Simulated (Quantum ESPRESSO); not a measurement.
Runs of Quantum ESPRESSO 7.5 on TiTeS. Symmetry: P3m1, No. 156, trigonal system. Conventional cell: a = 3.604 Å, b = 3.604 Å, c = 6.526 Å, α = 90.00°, β = 90.00°, γ = 120.00°. Te (site symmetry 3m) is surrounded by 3 Ti at 2.80 Å. Around Ti (site symmetry 3m) lie 3 S at 2.41 Å. S (site symmetry 3m) is surrounded by 3 Ti at 2.41 Å. The cell comes from a database or a generator and needn't be the stable form of this composition.

| task | level | potentials or basis | k mesh | cutoff (eV) | symmetry | SCF threshold | gap on the mesh (eV) | pressure (GPa) | V0 of scaled cells (Å³/atom) | B0 (GPa) | largest force (eV/Å) |
| --- | --- | --- | --- | --- | --- | --- | --- | --- | --- | --- | --- |
| band structure | r2SCAN | SG15 PBE 1.2 | 7 × 7 × 3 | 952 | off | 1e-08 Ry | none | -0.3 | - | - | 0.14 |
| equation of state | r2SCAN | SG15 PBE 1.2 | 6 × 6 × 3 | 952 | off | 1e-08 Ry | - | - | 24.36 | 78 | - |
| band structure | PBEsol | GBRV 1.5 PBEsol | 9 × 9 × 4 | 612 | - | 6e-10 Ry | none | -2.6 | - | - | 0.18 |
| single point | PBEsol | GBRV 1.5 PBEsol | 9 × 9 × 4 | 612 | - | 6e-10 Ry | none | -2.6 | - | - | 0.18 |
| equation of state | PBEsol | GBRV 1.5 PBEsol | 9 × 9 × 4 | 612 | - | 6e-10 Ry | - | - | (b) | (a) | - |

Alike in all rows: no spin polarisation; cell as given; smearing fermi-dirac 0.05 eV.

**Question.** Fill in the values left out.

**Answer.** (a) 79; (b) 23.60.

Caveats: this functional lacks dispersion, which binds the layers, so the pressure and a relaxed spacing across them are unreliable (some runs); the potentials were made for another functional, which shifts forces and pressure (some runs); spin-orbit coupling is left out, which moves the levels of the heavy elements (some runs); the cell was scaled at fixed shape and fractional positions, which overstates the stiffness of a crystal with free parameters, most of all of layers and chains (some runs).

A k mesh can miss the band edges, and the runs leave out spin-orbit coupling on Te.

A gap of «none» marks a metal or a gap under the smearing width.

The runs don't all hold the same shells in valence.

Wall-clock times with 3 atoms in the input: PBEsol single point, 29 s; PBEsol band structure, 50 s; PBEsol equation of state, 3 min; r2SCAN band structure, 7.3 min; r2SCAN equation of state, 32 min. They ran on 2 MPI ranks of Arm Neoverse V2. Launch command of the longest: `OMP_NUM_THREADS=1 mpirun -n 2 pw.x -nk 2 -in pw.in > pw.out`. Each time covers all that its run computed. The hosts were shared, so the times are rough.
